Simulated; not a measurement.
# CH7AsSi: inputs that go wrong

3 inputs were typed for CH7AsSi. Each is run as it stands; the log then has to tell whether the result can be used.

The runs use an electronic-structure code, Gaussian basis; the settings change from run to run.

### Step 1. The geometry

The structure was relaxed beforehand with PBE0-D4 in a triple-zeta def2 set.

SMILES `[SiH3]C[AsH2]`, 10 atoms, charge 0, spin multiplicity 1.

Atoms are counted from 1 here; the program's logs count them from 0.

Bond lengths: Si1–C2 1.867 Å, Si1–H4 1.491 Å, Si1–H5 1.487 Å, Si1–H6 1.487 Å, C2–As3 1.981 Å, C2–H7 1.093 Å, C2–H8 1.093 Å, As3–H9 1.526 Å, As3–H10 1.526 Å. Angles: C2–Si1–H4 111.7°, C2–Si1–H5 109.7°, C2–Si1–H6 109.7°, H4–Si1–H5 108.4°, H4–Si1–H6 108.4°, H5–Si1–H6 108.8°, Si1–C2–As3 114.3°, Si1–C2–H7 111.0°, Si1–C2–H8 111.0°, As3–C2–H7 106.7°, As3–C2–H8 106.7°, H7–C2–H8 106.8°, C2–As3–H9 95.8°, C2–As3–H10 95.8°, H9–As3–H10 91.5°.

### Step 2. Try 1

in.yaml reads:

```yaml
crystal:
  periodic: [false, false, false]
  atoms:
    - {symbol: Si, position_ang: [-1.000950, 0.541432, -0.467876]}
    - {symbol: C, position_ang: [0.116945, -0.923758, -0.167297]}
    - {symbol: As, position_ang: [1.730187, -0.510955, 0.904881]}
    - {symbol: H, position_ang: [-2.195552, 0.166645, -1.277287]}
    - {symbol: H, position_ang: [-0.253659, 1.601090, -1.195922]}
    - {symbol: H, position_ang: [-1.468006, 1.091060, 0.832551]}
    - {symbol: H, position_ang: [-0.414531, -1.720233, 0.360024]}
    - {symbol: H, position_ang: [0.468070, -1.348456, -1.111356]}
    - {symbol: H, position_ang: [1.001514, 0.291677, 1.978278]}
    - {symbol: H, position_ang: [2.099083, 0.760599, 0.146903]}
basis:
  gaussian: {orbitals: pcseg-2, final_grid: {core_spheres: 5, valence_spheres: 4, degree: 11}}
hamiltonian: {xc: {name: M06-2X}}
accuracy: high
output: {forces: true}
```

Started as:

```sh
$ dft run in.yaml --threads 2 --pin off --events-out ev --progress --plain --max-ram 4352MiB
```

The log of the run:

```text
Error: YAML parse error: error: line 16 column 19: hamiltonian.xc: no functional is named "M06-2X"; the names, which are not case-sensitive, are SVWN5, SPW92, PBE, PBE0, PBEsol, revPBE, revPBE0, RPBE, rPW86-PBE, HSE06, wPBEh, LC-wPBE, HISS, HF, BLYP, B3LYP, B3LYP5, BHLYP, CAM-B3LYP, r2SCAN, r2SCANh, r2SCAN0, r2SCAN50, B97, wB97, wB97X, wB97X-V, B97M-V, wB97M-V, B2PLYP, B2GP-PLYP, PBE0-DH, PBE-QIDH
  --> <input>:16:19
   |
14 | basis:
15 |   gaussian: {orbitals: pcseg-2, final_grid: {core_spheres: 5, valence_spheres: 4, d…
16 | hamiltonian: {xc: {name: M06-2X}}
   |                   ^ hamiltonian.xc: no functional is named "M06-2X"; the names, which are not case-sensitive, are SVWN5, SPW92, PBE, PBE0, PBEsol, revPBE, revPBE0, RPBE, rPW86-PBE, HSE06, wPBEh, LC-wPBE, HISS, HF, BLYP, B3LYP, B3LYP5, BHLYP, CAM-B3LYP, r2SCAN, r2SCANh, r2SCAN0, r2SCAN50, B97, wB97, wB97X, wB97X-V, B97M-V, wB97M-V, B2PLYP, B2GP-PLYP, PBE0-DH, PBE-QIDH
17 | accuracy: high
18 | output: {forces: true}
   |
```

Wall time 0.05 s (2 threads of Arm Neoverse V1, shared host).

What is wrong: The program refused the input. The method's name isn't one that the program takes here. Cure: name a functional that the program knows.

### Step 3. Try 2

in.yaml reads:

```yaml
crystal:
  periodic: [false, false, false]
  atoms:
    - {symbol: Si, position_ang: [-1.000950, 0.541432, -0.467876]}
    - {symbol: C, position_ang: [0.116945, -0.923758, -0.167297]}
    - {symbol: As, position_ang: [1.730187, -0.510955, 0.904881]}
    - {symbol: H, position_ang: [-2.195552, 0.166645, -1.277287]}
    - {symbol: H, position_ang: [-0.253659, 1.601090, -1.195922]}
    - {symbol: H, position_ang: [-1.468006, 1.091060, 0.832551]}
    - {symbol: H, position_ang: [-0.414531, -1.720233, 0.360024]}
    - {symbol: H, position_ang: [0.468070, -1.348456, -1.111356]}
    - {symbol: H, position_ang: [1.001514, 0.291677, 1.978278]}
    - {symbol: H, position_ang: [2.099083, 0.760599, 0.146903]}
basis:
  gaussian: {orbitals: cc-pVDZ}
hamiltonian: {xc: {name: r2SCAN0}, dispersion: d4}
smearing: {width: 0.1}
```

The command is unchanged.

The log of the run:

```text
Error: YAML parse error: error: line 17 column 1: unknown field `smearing`, expected one of crystal, accuracy, basis, kpoints, hamiltonian, magnetization, projection, total_charge, correlation, batch, efield, external_charges, scf, relax, neb, saddle, md, ramp, phonons, dielectric, real_time, elastic, magnetic_configurations, gw, evaluate, workflow, output, checkpoint, execution
  --> <input>:17:1
   |
15 |   gaussian: {orbitals: cc-pVDZ}
16 | hamiltonian: {xc: {name: r2SCAN0}, dispersion: d4}
17 | smearing: {width: 0.1}
   | ^ unknown field `smearing`, expected one of crystal, accuracy, basis, kpoints, hamiltonian, magnetization, projection, total_charge, correlation, batch, efield, external_charges, scf, relax, neb, saddle, md, ramp, phonons, dielectric, real_time, elastic, magnetic_configurations, gw, evaluate, workflow, output, checkpoint, execution
```

Wall time 0.05 s (2 threads of Arm Neoverse V1, shared host).

**Diagnosis.** Refused before any calculation. The input holds a key that doesn't belong there. Cure: remove the key, or spell it as the input reference has it.

### Step 4. Try 3

in.yaml reads:

```yaml
crystal:
  periodic: [false, false, false]
  atoms:
    - {symbol: Si, position_ang: [-0.939963, 0.413451, -0.326175]}
    - {symbol: C, position_ang: [0.069716, -0.749376, -0.297745]}
    - {symbol: As, position_ang: [1.714291, -0.458893, 0.934173]}
    - {symbol: H, position_ang: [-2.202176, 0.137192, -1.500540]}
    - {symbol: H, position_ang: [-0.064451, 1.178589, -1.340458]}
    - {symbol: H, position_ang: [-1.471090, 0.933884, 0.973595]}
    - {symbol: H, position_ang: [-0.795823, -1.780445, 0.332643]}
    - {symbol: H, position_ang: [0.562552, -1.368345, -1.045772]}
    - {symbol: H, position_ang: [1.182219, -0.072998, 1.939180]}
    - {symbol: H, position_ang: [1.990749, 0.771619, 0.082582]}
basis:
  gaussian: {orbitals: def2-TZVPD}
hamiltonian: {xc: {name: HF}, dispersion: rvv10}
output: {forces: true}
```

Same command.

The log of the run:

```text
Error: inconsistent input (hamiltonian.dispersion, hamiltonian.xc): `dispersion: rvv10` has no transferable b for PBE exchange — Sabatini et al. (2013) fitted b=6.3 to rPW86, and the PBE refits of Peng & Perdew (2017) are task-dependent (b=6.6 S22 / b=10.0 layered). Use `xc: {exchange: rpw86, correlation: pbe}` for the original rVV10 or `xc: r2scan` for the r²SCAN+rVV10 pairing
```

It took 0.05 s on 2 threads of Arm Neoverse V1, shared host.

**Diagnosis.** The program refused the input. The dispersion term doesn't go with the functional. Its coordinates are also moved off the relaxed structure. Cure: leave the dispersion key out, or pick one that has parameters for this functional.

### Step 5. Summary

```tsv
try	level	ended	cause	time
1	M06-2X/pcseg-2	refused	the method's name isn't one that the program takes here	0.05 s
2	r2SCAN0/cc-pVDZ	refused	the input holds a key that doesn't belong there	0.05 s
3	HF/def2-TZVPD	refused	the dispersion term doesn't go with the functional	0.05 s
```

3 refused. A refusal costs next to no computing time.
